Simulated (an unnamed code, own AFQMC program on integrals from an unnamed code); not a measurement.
**GeH₂O (singlet): AFQMC on the coupled-cluster ladder at distance Ge1–O2 = 1.632 Å, cc-pVDZ**

How near does AFQMC come to the top of the ladder for GeH₂O (singlet)?

Computed with the unnamed code, Gaussian basis, and an in-house AFQMC program on its integrals; all values are calculated. Level: cc-pVDZ, frozen cores.

To be run: PBE (unrestricted); r2SCAN (unrestricted); PBE0 (unrestricted); B3LYP (unrestricted); wB97M-V (unrestricted); B2PLYP (unrestricted); CCSD(T) on RHF; CCSDT(Q) on RHF; Phaseless AFQMC, CISD trial on RHF; Phaseless AFQMC, single-determinant trial on RHF; UHF; CCSD(T) on UHF; CCSDT(Q) on UHF; Phaseless AFQMC, CISD trial on UHF; Phaseless AFQMC, single-determinant trial on UHF; Free-projection AFQMC, CISD trial on UHF; Phaseless AFQMC, CID trial on UHF.

8 further runs of the same task are left out: 1 for a known fault of the program, 7 that didn't finish.

## Step 1: The system

The geometry derives from a PBE0/def2-TZVP stationary point (not a proven minimum). One bond is set to the value named and the two fragments are kept rigid. No spin-orbit coupling is included. The filled d shell of Ge may be among the frozen orbitals whatever the setting's name suggests; the logs give the count.

4 atoms, charge 0, spin multiplicity 1.

Atoms are counted from 1 here; the program's logs count them from 0.

Bond lengths: Ge1–O2 1.632 Å, Ge1–H3 1.542 Å, Ge1–H4 1.542 Å. Angles: O2–Ge1–H3 123.4°, O2–Ge1–H4 123.4°, H3–Ge1–H4 113.2°.

## Step 2: PBE (unrestricted)

Input file in.yaml:

```yaml
crystal:
  periodic: [false, false, false]
  atoms:
    - {symbol: Ge, position_ang: [0.000000, 0.000000, 0.269193]}
    - {symbol: O, position_ang: [0.000000, 0.000000, -1.363087]}
    - {symbol: H, position_ang: [0.000000, 1.286605, 1.118308]}
    - {symbol: H, position_ang: [0.000000, -1.286605, 1.118308]}
basis:
  gaussian: {orbitals: cc-pVDZ}
magnetization: {spin_polarized: true, initial_magnetization: 0}
hamiltonian: {xc: {name: PBE}}
output: {orbitals: {seedname: orbitals}}
```

Command:

```sh
> dft run in.yaml --threads 1 --pin off --events-out ev --progress --plain --max-ram 1382MiB
```

The program printed:

```text
Functional definition: PBE
  name "PBE"
  cite "Perdew, Burke & Ernzerhof, Phys. Rev. Lett. 77, 3865 (1996) doi:10.1103/PhysRevLett.77.3865"
  parent pbe
  parameter kappa = 0.804
  parameter beta = 0.06672455060314922
  exchange = pbe_x(kappa = kappa, mu = beta*pi^2/3)
  correlation = pbe_c(beta = beta)
626 factors; their error is unknown
mean field evaluation 1: about -58575.4412 eV, gradient 4.8e1 eV
mean field evaluation 2: about -58412.4475 eV, gradient 1.5e2 eV
mean field evaluation 4: about -58584.1174 eV, gradient 1.2e1 eV
mean field evaluation 8: about -58584.8600 eV, gradient 2.1e-2 eV
mean field -58584.84482735 eV, -2152.9533371711 hartree, gradient 4.0e-5 eV, S^2 0.000000; 0 other end points of the search recorded, 0 dependent functions left out
reference -58584.84485385 eV, -2152.9533381450 hartree; 21, 21 occupied and 30, 30 virtual orbitals, 626 factors
Total energy: -58584.84485385 eV, -2152.9533381450 hartree
```

Run time: 0.63 s. Hardware: 1 thread of Intel Xeon 6975P-C (Granite Rapids), shared host.

From the report: ⟨S²⟩ of the determinant 0.000 (pure singlet: 0.00).

## Step 3: r2SCAN (unrestricted)

in.yaml: that of step 2 with these lines changed.

```diff
@@ -10,3 +10,2 @@
 magnetization: {spin_polarized: true, initial_magnetization: 0}
-hamiltonian: {xc: {name: PBE}}
-output: {orbitals: {seedname: orbitals}}
+hamiltonian: {xc: {name: r2SCAN}}
```

Same command.

The program printed:

```text
Functional definition: r2SCAN
  name "r2SCAN"
  cite "Furness, Kaplan, Ning, Perdew & Sun, J. Phys. Chem. Lett. 11, 8208 (2020) doi:10.1021/acs.jpclett.0c02405"
  cite "Furness, Kaplan, Ning, Perdew & Sun, J. Phys. Chem. Lett. 11, 9248 (2020) doi:10.1021/acs.jpclett.0c03077"
  parent r2scan
  parameter k0 = 0.174
  parameter k1 = 0.065
  parameter a1 = 4.9479
  exchange = r2scan_x(k0 = k0, k1 = k1, a1 = a1)
  correlation = r2scan_c
626 factors; their error is unknown
mean field evaluation 1: about -58585.9391 eV, gradient 4.5e1 eV
mean field evaluation 2: about -58451.7639 eV, gradient 1.4e2 eV
mean field evaluation 4: about -58593.8634 eV, gradient 8.0e0 eV
mean field evaluation 8: about -58594.1966 eV, gradient 9.7e-2 eV
mean field -58594.19669279 eV, -2153.2970118871 hartree, gradient 3.5e-5 eV, S^2 0.000000; 0 other end points of the search recorded, 0 dependent functions left out
reference -58594.19670155 eV, -2153.2970122090 hartree; 21, 21 occupied and 30, 30 virtual orbitals, 626 factors
Total energy: -58594.19670155 eV, -2153.2970122090 hartree
```

It took 1.5 s on 1 thread of Intel Xeon 6975P-C (Granite Rapids), shared host.

From the report: ⟨S²⟩ of the determinant 0.000 (pure singlet: 0.00).

## Step 4: PBE0 (unrestricted)

in.yaml: that of step 3 with these lines changed.

```diff
@@ -10,2 +10,3 @@
 magnetization: {spin_polarized: true, initial_magnetization: 0}
-hamiltonian: {xc: {name: r2SCAN}}
+hamiltonian: {xc: {name: PBE0}}
+output: {orbitals: {seedname: orbitals}}
```

Launched as before.

The program printed:

```text
Functional definition: PBE0
  name "PBE0"
  cite "Adamo & Barone, J. Chem. Phys. 110, 6158 (1999) doi:10.1063/1.478522"
  cite "Perdew, Burke & Ernzerhof, Phys. Rev. Lett. 77, 3865 (1996) doi:10.1103/PhysRevLett.77.3865"
  parent pbe
  parameter a = 0.25
  parameter kappa = 0.804
  parameter beta = 0.06672455060314922
  exchange = (1 - a)*pbe_x(kappa = kappa, mu = beta*pi^2/3) + a*exact_x
  correlation = pbe_c(beta = beta)
544 factors; integrals over basis functions are off by at most 1.1e-3 eV
mean field evaluation 1: about -58578.5896 eV, gradient 4.2e1 eV
mean field evaluation 2: about -58490.7259 eV, gradient 1.3e2 eV
mean field evaluation 4: about -58585.9927 eV, gradient 3.6e0 eV
mean field evaluation 8: about -58586.0816 eV, gradient 6.3e-2 eV
mean field evaluation 16: about -58586.0816 eV, gradient 2.0e-6 eV
mean field -58586.08159663 eV, -2152.9987876038 hartree, gradient 1.9e-6 eV, S^2 0.000000; 0 other end points of the search recorded, 0 dependent functions left out
reference -58586.08161682 eV, -2152.9987883456 hartree; 21, 21 occupied and 30, 30 virtual orbitals, 544 factors
Total energy: -58586.08161682 eV, -2152.9987883456 hartree
```

Wall time 1.7 s (1 thread of Intel Xeon 6975P-C (Granite Rapids), shared host).

From the report: ⟨S²⟩ of the determinant 0.000 (pure singlet: 0.00).

## Step 5: B3LYP (unrestricted)

in.yaml: that of step 4 with these lines changed.

```diff
@@ -10,3 +10,2 @@
 magnetization: {spin_polarized: true, initial_magnetization: 0}
-hamiltonian: {xc: {name: PBE0}}
-output: {orbitals: {seedname: orbitals}}
+hamiltonian: {xc: {name: B3LYP}}
```

Launched as before.

The program printed (excerpt; [...] marks lines left out):

```text
Functional definition: B3LYP
  name "B3LYP"
  cite "Stephens, Devlin, Chabalowski & Frisch, J. Phys. Chem. 98, 11623 (1994) doi:10.1021/j100096a001"
  cite "Becke, Phys. Rev. A 38, 3098 (1988) doi:10.1103/PhysRevA.38.3098"
  cite "Lee, Yang & Parr, Phys. Rev. B 37, 785 (1988) doi:10.1103/PhysRevB.37.785"
  cite "Vosko, Wilk & Nusair, Can. J. Phys. 58, 1200 (1980) doi:10.1139/p80-159"
[...]
544 factors; integrals over basis functions are off by at most 1.1e-3 eV
[...]
mean field -58596.78164493 eV, -2153.3920071261 hartree, gradient 7.0e-5 eV, S^2 0.000000; 0 other end points of the search recorded, 0 dependent functions left out
reference -58596.78182855 eV, -2153.3920138741 hartree; 21, 21 occupied and 30, 30 virtual orbitals, 544 factors
Total energy: -58596.78182855 eV, -2153.3920138741 hartree
```

Run time: 1.6 s. Hardware: 1 thread of Intel Xeon 6975P-C (Granite Rapids), shared host.

From the report: ⟨S²⟩ of the determinant 0.000 (pure singlet: 0.00).

## Step 6: wB97M-V (unrestricted)

in.yaml: that of step 5 with these lines changed.

```diff
@@ -10,2 +10,3 @@
 magnetization: {spin_polarized: true, initial_magnetization: 0}
-hamiltonian: {xc: {name: B3LYP}}
+hamiltonian: {xc: {name: wB97M-V}}
+output: {orbitals: {seedname: orbitals}}
```

Launched as before.

The program printed (excerpt; [...] marks lines left out):

```text
Functional definition: wB97M-V
  name "wB97M-V"
  cite "Mardirossian & Head-Gordon, J. Chem. Phys. 144, 214110 (2016) doi:10.1063/1.4952647"
  cite "Becke, J. Chem. Phys. 107, 8554 (1997) doi:10.1063/1.475007"
  cite "Vydrov & Van Voorhis, J. Chem. Phys. 133, 244103 (2010) doi:10.1063/1.3521275"
  # Of w^i u^j: cxij and so on, Table III.
[...]
  gx(w, u) = 1 - cx + cx01*u + cx10*w
  gss(w, u) = css00 + css04*u^4 + css10*w + css20*w^2 + css43*w^4*u^3
  gos(w, u) = cos00 + cos10*w + (cos20 + cos21*u)*w^2 + (cos60 + cos61*u)*w^6
[...]
      + integral(e_c_pw_mod_opposite_spin*gos(b97_w_opposite, b97_u_opposite)) + vv10(b, c)
544 factors; integrals over basis functions are off by at most 1.1e-3 eV
147 factors; integrals over basis functions are off by at most 3.8e-6 eV
[...]
mean field -58591.54409454 eV, -2153.1995306992 hartree, gradient 8.7e-5 eV, S^2 0.000000; 0 other end points of the search recorded, 0 dependent functions left out
reference -58591.54412639 eV, -2153.1995318698 hartree; 21, 21 occupied and 30, 30 virtual orbitals, 544 factors
Total energy: -58591.54412639 eV, -2153.1995318698 hartree
```

Run time: 4 s. Hardware: 1 thread of Intel Xeon 6975P-C (Granite Rapids), shared host.

From the report: ⟨S²⟩ of the determinant 0.000 (pure singlet: 0.00).

## Step 7: B2PLYP (unrestricted)

in.yaml: that of step 6 with these lines changed.

```diff
@@ -10,3 +10,3 @@
 magnetization: {spin_polarized: true, initial_magnetization: 0}
-hamiltonian: {xc: {name: wB97M-V}}
-output: {orbitals: {seedname: orbitals}}
+hamiltonian: {xc: {name: B2PLYP}}
+correlation: {electrons: outside_noble_gas}
```

The command is unchanged.

The program printed (excerpt; [...] marks lines left out):

```text
Functional definition: B2PLYP
  name "B2PLYP"
  cite "Grimme, J. Chem. Phys. 124, 034108 (2006) doi:10.1063/1.2148954"
  cite "Becke, Phys. Rev. A 38, 3098 (1988) doi:10.1103/PhysRevA.38.3098"
  cite "Lee, Yang & Parr, Phys. Rev. B 37, 785 (1988) doi:10.1103/PhysRevB.37.785"
[...]
544 factors; integrals over basis functions are off by at most 1.1e-3 eV
[...]
mean field -58579.66277434 eV, -2152.7629002356 hartree, gradient 1.6e-6 eV, S^2 0.000000; 3 other end points of the search recorded, 0 dependent functions left out
15 core orbitals not correlated: weight in the atoms' cores, before any rotation towards them, 0.990 or more for the frozen orbitals, at most 0.013 for the correlated occupied ones
reference -58579.66289247 eV, -2152.7629045768 hartree; 6, 6 occupied and 30, 30 virtual orbitals, 544 factors
second order -10.48077417 eV of doubles, -0.00000000 eV of singles
Total energy: -58582.49270150 eV, -2152.8668981404 hartree
```

It took 1.9 s on 1 thread of Intel Xeon 6975P-C (Granite Rapids), shared host.

From the report: ⟨S²⟩ of the determinant 0.000 (pure singlet: 0.00).

## Step 8: CCSD(T) on RHF

in.yaml: that of step 7 with these lines changed.

```diff
@@ -9,4 +9,3 @@
   gaussian: {orbitals: cc-pVDZ}
-magnetization: {spin_polarized: true, initial_magnetization: 0}
-hamiltonian: {xc: {name: B2PLYP}}
-correlation: {electrons: outside_noble_gas}
+magnetization: {spin_polarized: false}
+correlation: {method: ccsd_t, electrons: outside_noble_gas, hamiltonian_folder: ham}
```

The command is unchanged.

The program printed (excerpt; [...] marks lines left out):

```text
Functional definition: HF
  name "HF"
  cite "Fock, Z. Phys. 61, 126 (1930) doi:10.1007/BF01340294"
  parent pbe
[...]
544 factors; integrals over basis functions are off by at most 1.1e-3 eV
[...]
mean field -58539.73768268 eV, -2151.2956801793 hartree, gradient 1.6e-6 eV, S^2 0.000000; 1 other end points of the search recorded, 0 dependent functions left out; unrestricted orbitals would lower it
15 core orbitals not correlated: weight in the atoms' cores, before any rotation towards them, 0.994 or more for the frozen orbitals, at most 0.009 for the correlated occupied ones
reference -58539.73768268 eV, -2151.2956801793 hartree; 6, 6 occupied and 30, 30 virtual orbitals, 544 factors
second order -8.09728427 eV of doubles, -0.00000000 eV of singles
cycle   1  -7.85067648 eV  change    2.5e-1 eV  update   1.4e-1
[...]
cycle  11  -8.38162391 eV  change    8.0e-7 eV  update   4.4e-6
perturbative correction -0.31541415 eV, -0.0115912562 hartree
Total energy: -58548.43472075 eV, -2151.6152904331 hartree
```

Run time: 0.79 s. Hardware: 1 thread of Intel Xeon 6975P-C (Granite Rapids), shared host.

From the report: correlation -8.6970 eV; T1 0.031; largest double amplitude 0.11.

This run also writes the integrals to the folder ham.

## Step 9: CCSDT(Q) on RHF

in.yaml: that of step 8 with these lines changed.

```diff
@@ -10,2 +10,2 @@
 magnetization: {spin_polarized: false}
-correlation: {method: ccsd_t, electrons: outside_noble_gas, hamiltonian_folder: ham}
+correlation: {method: ccsdt_q, electrons: outside_noble_gas}
```

Launched as before.

The program printed (excerpt; [...] marks lines left out):

```text
Functional definition: HF
  name "HF"
  cite "Fock, Z. Phys. 61, 126 (1930) doi:10.1007/BF01340294"
  parent pbe
[...]
970 factors; integrals over basis functions are off by at most 2.4e-7 eV
[...]
mean field -58539.73787645 eV, -2151.2956872999 hartree, gradient 1.5e-6 eV, S^2 0.000000; 1 other end points of the search recorded, 0 dependent functions left out; unrestricted orbitals would lower it
15 core orbitals not correlated: weight in the atoms' cores, before any rotation towards them, 0.994 or more for the frozen orbitals, at most 0.009 for the correlated occupied ones
reference -58539.73787645 eV, -2151.2956872999 hartree; 6, 6 occupied and 30, 30 virtual orbitals, 970 factors
second order -8.09731522 eV of doubles, -0.00000000 eV of singles
cycle   1  -7.85068053 eV  change    2.5e-1 eV  update   1.6e-1
[...]
cycle  16  -8.71785448 eV  change   -8.0e-7 eV  update   1.5e-6
perturbative correction -0.04616932 eV, -0.0016966914 hartree
Total energy: -58548.50190025 eV, -2151.6177592343 hartree
```

It took 5.5 s on 1 thread of Intel Xeon 6975P-C (Granite Rapids), shared host.

From the report: correlation -8.7640 eV; T1 0.030; largest double amplitude 0.14.

## Step 10: Phaseless AFQMC, CISD trial on RHF

It reads the integrals that the CCSD(T) run on this determinant wrote.

Command:

```sh
> afqmc ham --method phaseless --trial cisd --walkers 60 --populations 1 --least-time 40 --time-step 0.005 --steps-per-block 50 --equilibration-blocks 28 --max-blocks 300 --target-error 0.00042 --factor-cut 1e-05 --seed 3478 --release-times 0.24,0.51,0.99,1.62,2.4 --release-step 0.03 --release-every 4 --taylor-order 6
```

The program printed:

```text
orbitals 36  electrons 6 6  factors 287 of 544
reference energy -2151.29568018 Eh
CCSD correlation -0.30801891 Eh in 11 cycles, weight of the determinant in the CISD state 0.8655
energy of the start -2151.603699 Eh
 block  time / (1/Eh)  mean weight  energy / Eh
     1     0.250  1.0009  -2151.599473
     2     0.500  0.9965  -2151.603685
     3     0.750  1.0006  -2151.604619
     4     1.000  1.0002  -2151.614184
     5     1.250  1.0005  -2151.620530
     6     1.500  0.9994  -2151.626056
     7     1.750  0.9967  -2151.608583
     8     2.000  1.0002  -2151.613439
     9     2.250  1.0018  -2151.606017
    10     2.500  1.0011  -2151.611046
    17     4.250  0.9993  -2151.607825
    25     6.250  0.9983  -2151.613041
    33     8.250  0.9991  -2151.611403
    41    10.250  1.0011  -2151.606996
    49    12.250  1.0014  -2151.639968
    57    14.250  1.0000  -2151.622196
    65    16.250  1.0020  -2151.613577
    73    18.250  1.0008  -2151.608127
    81    20.250  0.9993  -2151.609017
    89    22.250  0.9989  -2151.613047
    97    24.250  0.9997  -2151.612422
   105    26.250  1.0004  -2151.625432
   113    28.250  0.9985  -2151.616968
   121    30.250  1.0012  -2151.632798
   129    32.250  0.9991  -2151.630930
   137    34.250  0.9994  -2151.622760
   145    36.250  0.9961  -2151.605115
   153    38.250  1.0012  -2151.625462
   161    40.250  0.9974  -2151.624184
   169    42.250  1.0004  -2151.612622
   177    44.250  1.0000  -2151.616063
   185    46.250  1.0003  -2151.612645
   193    48.250  1.0000  -2151.614551
   201    50.250  0.9994  -2151.609536
   209    52.250  0.9974  -2151.605838
   217    54.250  1.0036  -2151.604945
   225    56.250  0.9998  -2151.610727
   233    58.250  0.9992  -2151.613074
   241    60.250  1.0010  -2151.605864
   249    62.250  0.9976  -2151.618205
   257    64.250  1.0023  -2151.626957
   265    66.250  1.0031  -2151.609547
   273    68.250  0.9997  -2151.607869
   281    70.250  1.0008  -2151.605596
   289    72.250  1.0009  -2151.612586
   297    74.250  0.9989  -2151.609575
   305    76.250  0.9971  -2151.607386
   313    78.250  0.9996  -2151.629061
   321    80.250  0.9982  -2151.621738
blocks merged  error / Eh  count
     1  0.000548  300
     2  0.000690  150
     4  0.000819  75
     8  0.000929  37
    16  0.000982  18
    32  0.001204  9
released: time / (1/Eh)  energy / Eh  error  mean overlap
  0.24  -2151.615759  0.000822  1.0035
  0.51  -2151.617505  0.000864  0.9931
  0.99  -2151.617517  0.000719  0.9881
  1.62  -2151.617360  0.000967  0.9971
  2.40  -2151.617906  0.001308  0.9962
energy -2151.616174 +/- 0.000982 Eh
```

Energy -58548.4588 ± 0.0267 eV. Caveats: constraint bias not in the error; error above the target. The error still grows with block length (0.0253 to 0.0328 eV), so the bar may be too small.

## Step 11: Phaseless AFQMC, single-determinant trial on RHF

It reads the integrals that the CCSD(T) run on this determinant wrote.

Command:

```sh
> afqmc ham --method phaseless --trial hf --walkers 120 --populations 1 --least-time 40 --time-step 0.005 --steps-per-block 20 --equilibration-blocks 112 --max-blocks 600 --target-error 0.00126 --factor-cut 1e-05 --seed 9521 --taylor-order 6
```

The program printed:

```text
orbitals 36  electrons 6 6  factors 287 of 544
reference energy -2151.29568018 Eh
CCSD correlation -0.30801891 Eh in 11 cycles, weight of the determinant in the CISD state 0.8655
energy of the start -2151.295680 Eh
 block  time / (1/Eh)  mean weight  energy / Eh
     1     0.100  0.9994  -2151.380668
     2     0.200  1.0039  -2151.437166
     3     0.300  1.0008  -2151.466197
     4     0.400  1.0009  -2151.480940
     5     0.500  0.9997  -2151.507135
     6     0.600  1.0012  -2151.515781
     7     0.700  1.0025  -2151.537275
     8     0.800  0.9989  -2151.521615
     9     0.900  1.0017  -2151.542096
    10     1.000  1.0015  -2151.548281
    18     1.800  1.0035  -2151.632391
    35     3.500  1.0016  -2151.574089
    52     5.200  1.0016  -2151.602072
    69     6.900  1.0028  -2151.653446
    86     8.600  0.9998  -2151.612095
   103    10.300  0.9998  -2151.642688
   120    12.000  1.0005  -2151.546937
   137    13.700  0.9995  -2151.617194
   154    15.400  0.9998  -2151.611063
   171    17.100  0.9957  -2151.632448
   188    18.800  1.0014  -2151.629733
   205    20.500  1.0018  -2151.650952
   222    22.200  0.9992  -2151.632323
   239    23.900  1.0000  -2151.580308
   256    25.600  0.9971  -2151.626528
   273    27.300  1.0004  -2151.609994
   290    29.000  0.9974  -2151.677756
   307    30.700  1.0001  -2151.567070
   324    32.400  0.9997  -2151.630097
   341    34.100  1.0005  -2151.606621
   358    35.800  1.0010  -2151.581945
   375    37.500  1.0005  -2151.563301
   392    39.200  0.9999  -2151.588284
   409    40.900  1.0024  -2151.601945
   426    42.600  0.9981  -2151.613063
   443    44.300  1.0004  -2151.627788
   460    46.000  0.9992  -2151.617688
   477    47.700  1.0021  -2151.607496
   494    49.400  0.9971  -2151.650502
   511    51.100  1.0022  -2151.605234
   528    52.800  1.0007  -2151.592693
   545    54.500  1.0023  -2151.684362
   562    56.200  1.0002  -2151.609055
   579    57.900  0.9989  -2151.586544
   596    59.600  1.0025  -2151.620970
   613    61.300  1.0004  -2151.619092
   630    63.000  1.0012  -2151.710144
   647    64.700  0.9998  -2151.577009
   664    66.400  1.0016  -2151.625000
   681    68.100  0.9966  -2151.666661
   698    69.800  0.9999  -2151.632910
blocks merged  error / Eh  count
     1  0.001399  600
     2  0.001833  300
     4  0.002356  150
     8  0.002872  75
    16  0.003390  37
    32  0.003950  18
    64  0.004921  9
energy -2151.621425 +/- 0.003950 Eh
```

Hardware: 1 thread of Intel Xeon 6975P-C (Granite Rapids), shared host.

Energy -58548.6017 ± 0.1075 eV. The run doesn't count as converged. Caveats: constraint bias not in the error; halves of the run differ; error above the target. The error still grows with block length (0.0923 to 0.1339 eV), so the bar may be too small.

## Step 12: UHF

in.yaml: that of step 9 with these lines changed.

```diff
@@ -9,3 +9,4 @@
   gaussian: {orbitals: cc-pVDZ}
-magnetization: {spin_polarized: false}
-correlation: {method: ccsdt_q, electrons: outside_noble_gas}
+magnetization: {spin_polarized: true, initial_magnetization: 0}
+hamiltonian: {xc: hf}
+output: {orbitals: {seedname: orbitals}}
```

Command:

```sh
> dft run in.yaml --threads 1 --pin off --events-out ev --progress --plain --max-ram 1382MiB
```

The program printed:

```text
Functional definition: HF
  name "HF"
  cite "Fock, Z. Phys. 61, 126 (1930) doi:10.1007/BF01340294"
  parent pbe
  exchange = exact_x
  correlation = 0
544 factors; integrals over basis functions are off by at most 1.1e-3 eV
mean field evaluation 1: about -58534.9095 eV, gradient 3.3e1 eV
mean field evaluation 2: about -58534.9129 eV, gradient 3.3e1 eV
mean field evaluation 4: about -58539.7039 eV, gradient 1.8e0 eV
mean field evaluation 8: about -58539.7377 eV, gradient 1.8e-3 eV
mean field evaluation 16: about -58539.7383 eV, gradient 1.7e-1 eV
mean field evaluation 32: about -58539.7458 eV, gradient 1.6e-5 eV
mean field evaluation 64: about -58539.7379 eV, gradient 2.3e-1 eV
mean field evaluation 96: about -58539.7375 eV, gradient 7.8e-2 eV
mean field -58539.74577523 eV, -2151.2959775750 hartree, gradient 8.4e-6 eV, S^2 0.216454; 4 other end points of the search recorded, 0 dependent functions left out
reference -58539.74577523 eV, -2151.2959775750 hartree; 21, 21 occupied and 30, 30 virtual orbitals, 544 factors
Total energy: -58539.74577523 eV, -2151.2959775750 hartree
```

Run time: 1.6 s. Hardware: 1 thread of Intel Xeon 6975P-C (Granite Rapids), shared host.

From the report: ⟨S²⟩ of the determinant 0.216 (pure singlet: 0.00).

(Part 1 of 2 ends here.)
